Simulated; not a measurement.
# AlGaAs2: a sublattice displacement scan

Aim: for AlGaAs2, measure how stiffly every As atom is held.

Method: DFT PBEsol, scalar-relativistic, plane waves, PAW.

1 further run of the same task is left out (set aside as unsound or not needed).

## Step 1: The structure to begin with

The structure is trigonal, space group R3m (No. 160). Conventional cell: a = 4.009 Å, b = 4.009 Å, c = 19.633 Å, α = 90.00°, β = 90.00°, γ = 120.00°. Around Al (site symmetry 3m) lie 4 As at 2.45 to 2.46 Å. Ga (site symmetry 3m) has 4 As at 2.45 to 2.46 Å as nearest neighbours. As (site symmetry 3m) is surrounded by 3 Ga at 2.46 Å and 1 Al at 2.46 Å. As (site symmetry 3m) has 3 Al at 2.45 Å and 1 Ga at 2.45 Å as nearest neighbours.

As a file:

```cif
data_structure
_symmetry_space_group_name_H-M 'R3m:H'
_symmetry_Int_Tables_number 160
_cell_length_a 4.0085
_cell_length_b 4.0085
_cell_length_c 19.6329
_cell_angle_alpha 90.000
_cell_angle_beta 90.000
_cell_angle_gamma 120.000
_cell_volume 273.20
loop_
_atom_site_label
_atom_site_type_symbol
_atom_site_symmetry_multiplicity
_atom_site_Wyckoff_symbol
_atom_site_fract_x
_atom_site_fract_y
_atom_site_fract_z
_atom_site_occupancy
Al1 Al 3 a 0.00000 0.00000 0.00023 1
Ga1 Ga 3 a 0.33333 0.66667 0.16653 1
As1 As 3 a 0.66667 0.33333 0.20833 1
As2 As 3 a 0.33333 0.66667 0.04157 1
```

It goes back to an entry of the Materials Project, which need not be the stable form.

It is the result of an earlier relaxation at this level (volume 22.77 Å³/atom; gap on the mesh: 0.82 eV).

## Step 2: Zero of energy

Reference values: F = -13895.2905 eV; pressure -0.02 GPa; largest force 0.004 eV/Å; gap on the mesh 0.82 eV. It was computed beforehand with the settings of the runs below.

## Step 3: Setting up a sublattice displacement scan

Every As atom is moved by x along the Cartesian unit vector (-0.816, -0.471, 0.334); the cell and all other atoms stay fixed. Forces below are components along that vector, summed over the moved atoms.

## Step 4: At x = -0.500 Å

input.yaml

```yaml
crystal:
  lattice:
    - [2.0042694193, 1.1571654887, 6.5443087518]
    - [-2.0042694193, 1.1571654887, 6.5443087518]
    - [0.0, -2.3143309775, 6.5443087518]
  atoms:
    - { symbol: Al, position: [0.9997717125, 0.9997717125, 0.9997717125] }
    - { symbol: Ga, position: [0.5001340216, 0.5001340216, 0.5001340216] }
    - { symbol: As, position: [0.2522378763, 0.0486153451, 0.0486153451] }
    - { symbol: As, position: [0.7523313408, 0.5487088096, 0.5487088096] }
basis:
  ecutwfc: 420
kpoints:
  mp_grid: { grid: [12, 12, 12] }
hamiltonian:
  xc: pbesol
scf:
  occupations: { method: gaussian, width: 0.05 }
output:
  forces: true
  stress: true
  eigenvalues: true
```

On the command line:

```
> dft run input.yaml --threads 1 --pin off --max-ram 2560MiB --backend cpu --events-out ev --progress --plain --runs-dir out
```

The program printed (excerpt; [...] marks lines left out):

```text
Warning: RAYON_NUM_THREADS=1 ignored (pool sized by the plan → 1); use --threads N
[...]
Pseudopotentials: kind: paw
Pseudopotential: Al, paw, valence charge 3, recommended cutoff 420 eV (normal), Al.paw
Pseudopotential: Ga, paw, valence charge 13, recommended cutoff 420 eV (normal), Ga.paw
Pseudopotential: As, paw, valence charge 15, recommended cutoff 420 eV (normal), As.paw
Functional definition: PBEsol
[...]
Crystal: 4 atoms, lattice volume = 91.068 Å³
Basis set: ecut = 420 eV, 1779 PW (Γ), FFT grids on a1−a3, a2−a3, a3, exchange–correlation on 54×54×96 points (8 copies of the dense FFT grid, shifted against one another)
Bands: 28, of which v1, the nominal top of the filled ones, is band 23 counted from 1 (22 counted from 0)
Symmetry: 2 space group operations
Space group: Cm (ITA 8), of the structure as read, at distance tolerance 4.5e-5 Å
k-points: 476 of 1728 (time reversal used)
[...]
SCF iter   1: F=—  HF=-13894.092012 eV  |F-HF|=—  |Δ(HF+E_count)|=         —  Δρ=2.85e-3  dr2=1.29e-2  ethr=1.77e-3  ⟨swp⟩=6.2  Hψ=59075  notcnv=0
[...]
SCF iter   9: F=-13894.086395 eV  HF=-13894.086395 eV  |F-HF|=6.83e-8  |Δ(HF+E_count)|=   3.30e-8  Δρ=3.81e-6  dr2=6.00e-8  ethr=2.17e-10  ⟨swp⟩=7.9  Hψ=57760  notcnv=0
[...]
SCF converged after 9 iterations
Free energy (F): -13894.086395 eV
[...]
E sigma→0 (E₀):  -13894.086209 eV
Entropy (-TS):   -0.000372 eV (-0.093 meV/atom)
Fermi energy:    7.870994 eV
[...]
--- Forces (eV/Å), atoms counted from 1 ---
  atom   1  Al     1.28762750     0.74341208    -0.51048544
  atom   2  Ga     1.16693623     0.67373095    -0.49158187
  atom   3  As    -1.16791140    -0.67429396     0.55707883
  atom   4  As    -1.28664802    -0.74284658     0.44499367
[...]
--- Stress (GPa, compression-positive) ---
       -0.332241      -3.931516       2.740773
       -3.931516       4.207483       1.582386
        2.740771       1.582385       5.252464
  P = ⅓ Tr σ = 3.0426 GPa (30.426 kbar)
--- Band table (eV; the first three rows and the last of 476) ---
[...]
```

Run time: 36 s. Hardware: 1 thread of AMD EPYC 9R45 (Zen 5), shared host; peak memory 1.1 GiB.

## Step 5: Point x = 0.375 Å

input.yaml, as its differences from that of step 4:

```diff
@@ -8,4 +8,4 @@
     - { symbol: Ga, position: [0.5001340216, 0.5001340216, 0.5001340216] }
-    - { symbol: As, position: [0.2522378763, 0.0486153451, 0.0486153451] }
-    - { symbol: As, position: [0.7523313408, 0.5487088096, 0.5487088096] }
+    - { symbol: As, position: [0.029573169, 0.1822900674, 0.1822900674] }
+    - { symbol: As, position: [0.5296666335, 0.6823835319, 0.6823835319] }
 basis:
@@ -22 +22,5 @@
   eigenvalues: true
+  write_density: true
+  write_potential: true
+  elf: true
+  volumetric_format: npy
```

On the command line:

```
> dft run input.yaml --threads 1 --pin off --max-ram 2560MiB --backend cpu --events-out ev --progress --plain --runs-dir out
```

The program printed:

```text
Warning: RAYON_NUM_THREADS=1 ignored (pool sized by the plan → 1); use --threads N
basis.fft_grid_basis auto: the FFT boxes are laid along the combinations [[1, -1, 0], [0, 1, 0], [0, -1, 1]] of the cell's own vectors, 4.009, 6.941 and 4.009 Å long. The dense box has 27×48×27 points. Along the cell's own vectors, as sized, it would have 48×48×48, 3.16 times as many. Of the 2 symmetry operations that the crystal satisfies within crystal.symmetry.tolerance (time reversal apart; of a slab, those that keep its plane) the dense box along the cell's own vectors carries 2, and the one as laid loses 1 of those. basis.fft_grid_basis: typed keeps the cell's own vectors: state it where this run's energies or levels are differenced outside the engine with another run's, or held beside a run that keeps those vectors. Those combinations have planes normal to reciprocal vector 3, as the cell's own vectors have. Each planar average written beside output.write_density, output.write_potential has a row for each plane of the box: 27. The volumetric files lie along those combinations, not along the cell's own vectors: a cube or XSF file states them, and fields.json those of NumPy files.
Engine: dft, x86_64-unknown-linux-gnu
Pseudopotentials: kind: paw
Pseudopotential: Al, paw, valence charge 3, recommended cutoff 420 eV (normal), Al.paw
Pseudopotential: Ga, paw, valence charge 13, recommended cutoff 420 eV (normal), Ga.paw
Pseudopotential: As, paw, valence charge 15, recommended cutoff 420 eV (normal), As.paw
Functional definition: PBEsol
  exchange = pbesol_x
  correlation = pbesol_c
Crystal: 4 atoms, lattice volume = 91.068 Å³
Basis set: ecut = 420 eV, 1779 PW (Γ), FFT grids on a1−a2, a2, −a2+a3, exchange–correlation on 54×96×54 points (8 copies of the dense FFT grid, shifted against one another)
Bands: 28, of which v1, the nominal top of the filled ones, is band 23 counted from 1 (22 counted from 0)
Symmetry: 2 space group operations
Space group: Cm (ITA 8), of the structure as read, at distance tolerance 4.5e-5 Å
k-points: 476 of 1728 (time reversal used)
Non-local potential: Al, projectors of the file, l = 0: 2, l = 1: 2, l = 2: 1
Non-local potential: Ga, projectors of the file, l = 0: 2, l = 1: 2, l = 2: 3, l = 3: 1
Non-local potential: As, projectors of the file, l = 0: 2, l = 1: 2, l = 2: 3, l = 3: 1
PAW form: soft (Blöchl's): semilocal exchange-correlation on the pseudo side does not see the compensation charge
PAW frozen core: Al, regenerated for the run's functional, and the local potential with it (the file was generated under x = pbe(κ = 0.804, μ = 0.2195149727645171), c = pbe(β = 0.06672455060314922))
PAW frozen core: Ga, regenerated for the run's functional, and the local potential with it (the file was generated under x = pbe(κ = 0.804, μ = 0.2195149727645171), c = pbe(β = 0.06672455060314922))
PAW frozen core: As, regenerated for the run's functional, and the local potential with it (the file was generated under x = pbe(κ = 0.804, μ = 0.2195149727645171), c = pbe(β = 0.06672455060314922))
PAW one-centre angular grid: Al, 110 points (default); XC on 64 Gauss nodes
PAW one-centre angular grid: Ga, 590 points (default); XC on 64 Gauss nodes
PAW one-centre angular grid: As, 590 points (default); XC on 64 Gauss nodes
Initial density: superposition of atomic densities (neutral atoms: chi_scale 0, normalization atom), corrected by the library's trained network
Initial wavefunctions: pseudopotential atomic-orbital guess
Functional: x = pbesol(κ = 0.804, μ = 0.12345679012345678), c = pbesol(β = 0.046)
SCF iter   1: F=—  HF=-13893.373530 eV  |F-HF|=—  |Δ(HF+E_count)|=         —  Δρ=2.82e-3  dr2=1.05e-2  ethr=1.77e-3  ⟨swp⟩=6.3  Hψ=57434  notcnv=0
preconditioner: auto → Resta (q_TF=auto, 2.435 Å⁻¹)  ε∞=3.5  [insulator: Δε(μ)=0.141 eV  Ē_g=12.491 eV  σ=0.050 eV  W_gap=0.95  n_scr=28 (ndim 8)  ℏωp=19.8 eV  f_vac=0.028  D(μ)=0.00/eV (n_scr^D=0)  ε∞_Penn≈3.5]
SCF iter   2: F=—  HF=-13893.372157 eV  |F-HF|=—  |Δ(HF+E_count)|=   1.37e-3  Δρ=1.30e-3  dr2=2.42e-3  ethr=2.28e-5  ⟨swp⟩=3.0  Hψ=31346  notcnv=0  defer=13
SCF iter   3: F=—  HF=-13893.371893 eV  |F-HF|=—  |Δ(HF+E_count)|=   2.64e-4  Δρ=5.89e-4  dr2=5.10e-4  ethr=5.27e-6  ⟨swp⟩=2.0  Hψ=19060  notcnv=0  defer=13
SCF iter   4: F=—  HF=-13893.371865 eV  |F-HF|=—  |Δ(HF+E_count)|=   2.78e-5  Δρ=1.97e-4  dr2=3.43e-5  ethr=1.11e-6  ⟨swp⟩=2.0  Hψ=19046  notcnv=0  defer=13
SCF iter   5: F=—  HF=-13893.371881 eV  |F-HF|=—  |Δ(HF+E_count)|=   1.59e-5  Δρ=6.99e-5  dr2=5.43e-6  ethr=7.47e-8  ⟨swp⟩=2.0  Hψ=19046  notcnv=0  defer=13
SCF iter   6: F=—  HF=-13893.371885 eV  |F-HF|=—  |Δ(HF+E_count)|=   4.01e-6  Δρ=2.58e-5  dr2=4.82e-7  ethr=1.18e-8  ⟨swp⟩=2.0  Hψ=19067  notcnv=0  defer=14
SCF iter   7: F=-13893.371886 eV  HF=-13893.371886 eV  |F-HF|=6.00e-8  |Δ(HF+E_count)|=   7.74e-7  Δρ=6.56e-6  dr2=2.60e-8  ethr=2.17e-10  ⟨swp⟩=12.0  Hψ=105901  notcnv=0
SCF 1 converged in 7 iterations: F = -13893.371886 eV  dr2 = 2.60e-8
SCF converged after 7 iterations
Free energy (F): -13893.371886 eV
Harris-Foulkes:  -13893.371886 eV  (|F-HF|=6.00e-8)
Internal energy: -13893.371882 eV  (E = F + TS)
E sigma→0 (E₀):  -13893.371884 eV
Entropy (-TS):   -0.000004 eV (-0.001 meV/atom)
Fermi energy:    7.679821 eV
--- Per-component energies (eV) ---
  E_band       = -600.194541
  E_kinetic    = 348.053861
  E_local      = -6460.880889  (includes V_loc(G=0)·N_el)
  E_nonlocal   = -900.128928
  E_hartree    = 3305.571556
  E_xc         = -266.142879
  E_vxc        = -246.812542  (∫ρ·V_xc dr)
  E_paw        = -5989.742570  (= ΣΔE_a)
  E_vpaw       = 48.433186  (= ΣTr[D̂ρ^β])
  E_aug_tail   = -0.000117  (compensation charges beyond the density's cutoff)
  E_ewald      = -3932.916891
  E_core_change = 2.814974  (= ΣΔE_core)
  E_smearing   = -0.000004  (= −TS)
  E_closure    = 0.000000  (closes the sum)
  Σ components = -13893.371886   (vs F -13893.371886, Δ=0.00e0)
--- Forces (eV/Å), atoms counted from 1 ---
  atom   1  Al    -5.14264796    -2.96910918     2.06470664
  atom   2  Ga    -4.95071456    -2.85829638     2.02907638
  atom   3  As     4.99384825     2.88319963    -2.10503487
  atom   4  As     5.09951202     2.94420464    -1.98875804
  max |Σ_I F_I| component: 9.89e-6 eV/Å
--- Stress (GPa, compression-positive) ---
       16.939044      12.316736      -8.691206
       12.316736       2.716903      -5.017870
       -8.691209      -5.017872      -0.769298
  P = ⅓ Tr σ = 6.2955 GPa (62.955 kbar)
--- Band table (eV; the first three rows and the last of 476) ---
  k-point 0: bands = ["-27.9317", "-27.8886", "-27.8721", "-27.8207", "-27.8196", "-27.6830", "-27.6502", "-27.6352", "-27.6021", "-27.6000", "-8.0694", "-7.8129", "-7.8106", "-7.7309", "-7.7196", "-5.2960", "-3.8849", "1.3235", "5.3397", "5.8218", "6.7869", "7.5153", "7.5999", "7.7537", "8.7132", "10.3688", "10.7009", "10.7431"]
  k-point 1: bands = ["-27.9317", "-27.8886", "-27.8721", "-27.8206", "-27.8196", "-27.6830", "-27.6502", "-27.6352", "-27.6021", "-27.5999", "-8.0686", "-7.8131", "-7.8091", "-7.7303", "-7.7206", "-5.2321", "-3.8455", "1.3814", "5.0891", "5.5054", "6.2870", "6.8515", "7.4095", "8.5391", "9.1966", "10.4241", "10.6544", "11.0113"]
  k-point 2: bands = ["-27.9317", "-27.8886", "-27.8721", "-27.8205", "-27.8196", "-27.6830", "-27.6502", "-27.6352", "-27.6022", "-27.5997", "-8.0668", "-7.8134", "-7.8051", "-7.7291", "-7.7228", "-5.0444", "-3.7360", "1.5347", "4.3422", "4.7131", "5.7693", "6.2121", "7.0378", "8.9585", "9.6115", "10.4957", "11.1083", "11.8090"]
  k-point 475: bands = ["-27.9317", "-27.8886", "-27.8721", "-27.8207", "-27.8196", "-27.6830", "-27.6502", "-27.6353", "-27.6021", "-27.6000", "-8.0697", "-7.8119", "-7.8106", "-7.7309", "-7.7196", "-4.8529", "-4.5739", "3.1991", "3.7457", "5.6629", "5.8342", "6.9203", "7.3242", "8.2943", "9.0999", "10.6773", "10.9022", "12.4355"]
```

It took 39 s on 1 thread of AMD EPYC 9R45 (Zen 5), shared host; peak memory 1.1 GiB.

The maps below are laid out on this run's own conventional cell (a, b, c = 6.943, 4.009, 6.941 Å).

Density in a lattice plane of the grid's cell (edges 6.94 and 6.94 Å, at 0.000 of the third edge), which holds Al and Ga and As.

Ten even steps from '0' (0.02 e/Å³) to '9' (42.53 e/Å³):
```
000000000000000000000000
000000000000000000000000
000000000000000000000000
000000000000000000000000
000000000000000000000000
000000000000000000000000
000000000000000000024200
000000000000000000156200
000000000001320000122000
000000000005950000000000
000000000002310000000000
000000000000000000000000
000000000000000000000000
000000000000000000000000
000000000000000000000000
000000000000000000000000
000000024200000000000000
000000156200000000000000
000000122000000000000000
000000000000000000000000
```
Columns run along the first of these edges and rows up along the second, over one cell in 24 and 20 even steps from the bottom left corner. Atoms in the plane (fractional): Al at (0.00, 0.00), Ga at (0.50, 0.50), As at (0.82, 0.61), As at (0.32, 0.11).

ELF in the same plane.

Ten even steps from ' ' (0.01) to '@' (0.89):
```
    ++%%%%##**********==..          ..::--::    
----==****++++++==--::..            ..::==++++==
##==--::::::::....                  ::==##@@@@@@
##==..                            ::++##@@@@@@@@
##--..                      ....--++##%%%%%%%%%%
**--..              ....::::::==++**##******####
++--            ..::::::::::--==####++--::--****
++::          ..::--::::::::::==####--..::--****
++::          ::--::::..    ..==####==::--++##**
--..        ..::::::..  --  ..==####****######**
..          ..::::::..    ..--==####****##**++--
            ..::::::::..::::--==++++++++==--::..
            ::--====--------::::::::::....      
        ..::==**##%%##**++--..                  
    ..::==**######%%%%##**--..                  
::::--++######**++**####**==..            ....::
::::++%%@@%%**--..--******==..          ..::----
  ..++@@@@##--..::--**##**--..        ..::====::
    --@@@@##==::--++####**::        ..::--==::  
::..==@@@@##******####**==..        ..::--::  ..
```
Columns run along the first of these edges and rows up along the second, over one cell in 24 and 20 even steps from the bottom left corner. Atoms in the plane (fractional): Al at (0.00, 0.00), Ga at (0.50, 0.50), As at (0.82, 0.61), As at (0.32, 0.11).

Both are smooth fields of the valence electrons: close to the nuclei they are not physical.

Maxima of ELF outside the ion cores: 0.90 on the Al–As line, 1.1 Å from Al; 0.77 on the As–Ga line, 1.2 Å from As.

## Step 6: x = -0.250 Å

input.yaml, as its differences from that of step 5:

```diff
@@ -8,4 +8,4 @@
     - { symbol: Ga, position: [0.5001340216, 0.5001340216, 0.5001340216] }
-    - { symbol: As, position: [0.029573169, 0.1822900674, 0.1822900674] }
-    - { symbol: As, position: [0.5296666335, 0.6823835319, 0.6823835319] }
+    - { symbol: As, position: [0.1886193885, 0.0868081229, 0.0868081229] }
+    - { symbol: As, position: [0.688712853, 0.5869015874, 0.5869015874] }
 basis:
@@ -22,5 +22 @@
   eigenvalues: true
-  write_density: true
-  write_potential: true
-  elf: true
-  volumetric_format: npy
```

On the command line:

```
> dft run input.yaml --threads 1 --pin off --max-ram 2560MiB --backend cpu --events-out ev --progress --plain --runs-dir out
```

The program printed (excerpt; [...] marks lines left out):

```text
Warning: RAYON_NUM_THREADS=1 ignored (pool sized by the plan → 1); use --threads N
[...]
Pseudopotentials: kind: paw
Pseudopotential: Al, paw, valence charge 3, recommended cutoff 420 eV (normal), Al.paw
Pseudopotential: Ga, paw, valence charge 13, recommended cutoff 420 eV (normal), Ga.paw
Pseudopotential: As, paw, valence charge 15, recommended cutoff 420 eV (normal), As.paw
Functional definition: PBEsol
[...]
Crystal: 4 atoms, lattice volume = 91.068 Å³
Basis set: ecut = 420 eV, 1779 PW (Γ), FFT grids on a1−a3, a2−a3, a3, exchange–correlation on 54×54×96 points (8 copies of the dense FFT grid, shifted against one another)
Bands: 28, of which v1, the nominal top of the filled ones, is band 23 counted from 1 (22 counted from 0)
Symmetry: 2 space group operations
Space group: Cm (ITA 8), of the structure as read, at distance tolerance 4.5e-5 Å
k-points: 476 of 1728 (time reversal used)
[...]
SCF iter   1: F=—  HF=-13894.870880 eV  |F-HF|=—  |Δ(HF+E_count)|=         —  Δρ=2.86e-3  dr2=1.36e-2  ethr=1.77e-3  ⟨swp⟩=6.2  Hψ=58664  notcnv=0
[...]
SCF iter   7: F=-13894.865360 eV  HF=-13894.865360 eV  |F-HF|=1.65e-8  |Δ(HF+E_count)|=   2.97e-7  Δρ=5.04e-6  dr2=2.33e-8  ethr=2.17e-10  ⟨swp⟩=8.3  Hψ=62474  notcnv=0
[...]
SCF converged after 7 iterations
Free energy (F): -13894.865360 eV
[...]
E sigma→0 (E₀):  -13894.865360 eV
Entropy (-TS):   -0.000000 eV (-0.000 meV/atom)
Fermi energy:    7.853476 eV
[...]
--- Forces (eV/Å), atoms counted from 1 ---
  atom   1  Al     1.21974677     0.70422113    -0.48819807
  atom   2  Ga     1.11906607     0.64609310    -0.46310385
  atom   3  As    -1.13251398    -0.65385725     0.50629062
  atom   4  As    -1.20630155    -0.69645852     0.44500207
[...]
--- Stress (GPa, compression-positive) ---
       -1.448778      -3.007102       2.122107
       -3.007102       2.023524       1.225199
        2.122105       1.225198       2.881232
  P = ⅓ Tr σ = 1.1520 GPa (11.520 kbar)
--- Band table (eV; the first three rows and the last of 476) ---
[...]
```

Run time: 28 s. Hardware: 1 thread of AMD EPYC 9R45 (Zen 5), shared host; peak memory 1.1 GiB.

## Step 7: Point x = 0.125 Å

input.yaml, as its differences from that of step 6:

```diff
@@ -8,4 +8,4 @@
     - { symbol: Ga, position: [0.5001340216, 0.5001340216, 0.5001340216] }
-    - { symbol: As, position: [0.1886193885, 0.0868081229, 0.0868081229] }
-    - { symbol: As, position: [0.688712853, 0.5869015874, 0.5869015874] }
+    - { symbol: As, position: [0.0931916568, 0.1440972896, 0.1440972896] }
+    - { symbol: As, position: [0.5932851213, 0.6441907541, 0.6441907541] }
 basis:
```

On the command line:

```
> dft run input.yaml --threads 1 --pin off --max-ram 2560MiB --backend cpu --events-out ev --progress --plain --runs-dir out
```

The program printed (excerpt; [...] marks lines left out):

```text
Warning: RAYON_NUM_THREADS=1 ignored (pool sized by the plan → 1); use --threads N
[...]
Pseudopotentials: kind: paw
Pseudopotential: Al, paw, valence charge 3, recommended cutoff 420 eV (normal), Al.paw
Pseudopotential: Ga, paw, valence charge 13, recommended cutoff 420 eV (normal), Ga.paw
Pseudopotential: As, paw, valence charge 15, recommended cutoff 420 eV (normal), As.paw
Functional definition: PBEsol
[...]
Crystal: 4 atoms, lattice volume = 91.068 Å³
Basis set: ecut = 420 eV, 1779 PW (Γ), FFT grids on a1−a3, a2−a3, a3, exchange–correlation on 54×54×96 points (8 copies of the dense FFT grid, shifted against one another)
Bands: 28, of which v1, the nominal top of the filled ones, is band 23 counted from 1 (22 counted from 0)
Symmetry: 2 space group operations
Space group: Cm (ITA 8), of the structure as read, at distance tolerance 4.5e-5 Å
k-points: 476 of 1728 (time reversal used)
[...]
SCF iter   1: F=—  HF=-13895.133175 eV  |F-HF|=—  |Δ(HF+E_count)|=         —  Δρ=3.00e-3  dr2=1.52e-2  ethr=1.77e-3  ⟨swp⟩=6.2  Hψ=58283  notcnv=0
[...]
SCF iter   7: F=-13895.127391 eV  HF=-13895.127391 eV  |F-HF|=2.82e-8  |Δ(HF+E_count)|=   3.88e-7  Δρ=5.78e-6  dr2=2.65e-8  ethr=2.17e-10  ⟨swp⟩=5.6  Hψ=56335  notcnv=0
[...]
SCF converged after 7 iterations
Free energy (F): -13895.127391 eV
[...]
E sigma→0 (E₀):  -13895.127391 eV
Fermi energy:    7.586051 eV
[...]
--- Forces (eV/Å), atoms counted from 1 ---
  atom   1  Al    -1.17380156    -0.67769465     0.46741512
  atom   2  Ga    -1.10033375    -0.63527799     0.45542506
  atom   3  As     1.11282788     0.64249147    -0.47942965
  atom   4  As     1.16131643     0.67048635    -0.44342694
[...]
--- Stress (GPa, compression-positive) ---
        2.805224       2.683373      -1.893805
        2.683373      -0.293269      -1.093389
       -1.893801      -1.093387      -1.036659
  P = ⅓ Tr σ = 0.4918 GPa (4.918 kbar)
--- Band table (eV; the first three rows and the last of 476) ---
[... band rows left out ...]
[...]
```

Wall time 32 s (1 thread of AMD EPYC 9R45 (Zen 5), shared host); peak memory 1.1 GiB.

## Step 8: The scan collected

All points in order; energies are free energies above the reference cell:

```
 x (Å)  ΔE (meV/cell)  force on the moved atoms (eV/Å)  pressure (GPa)  gap on the mesh (eV)
-0.500         1204.1                            3.006             3.0                  0.00
-0.250          425.1                            2.863             1.2                  0.22
 0.000            0.0                            0.000             0.0                  0.82
 0.125          163.1                           -2.783             0.5                  0.57
 0.375         1918.6                          -12.353             6.3                  0.15
```

Where the gap reads zero, the mesh chosen for the insulator is on the coarse side.

## Step 9: Summary of results

| quantity | value |
| --- | --- |
| force constant along x, from the points at -0.250, 0 and 0.125 Å | 18.66 eV/Å² for the 2 moved atoms together |

What this shows: The restoring force grows by 18.66 eV/Å per Å near the site for the 2 atoms together, 9.33 on average. The step of 0.25 Å is wide, so anharmonic terms mix in. No sampled point lies below the undisturbed cell. The gap on the mesh, 0.82 eV at the start, reads zero at x = -0.500.
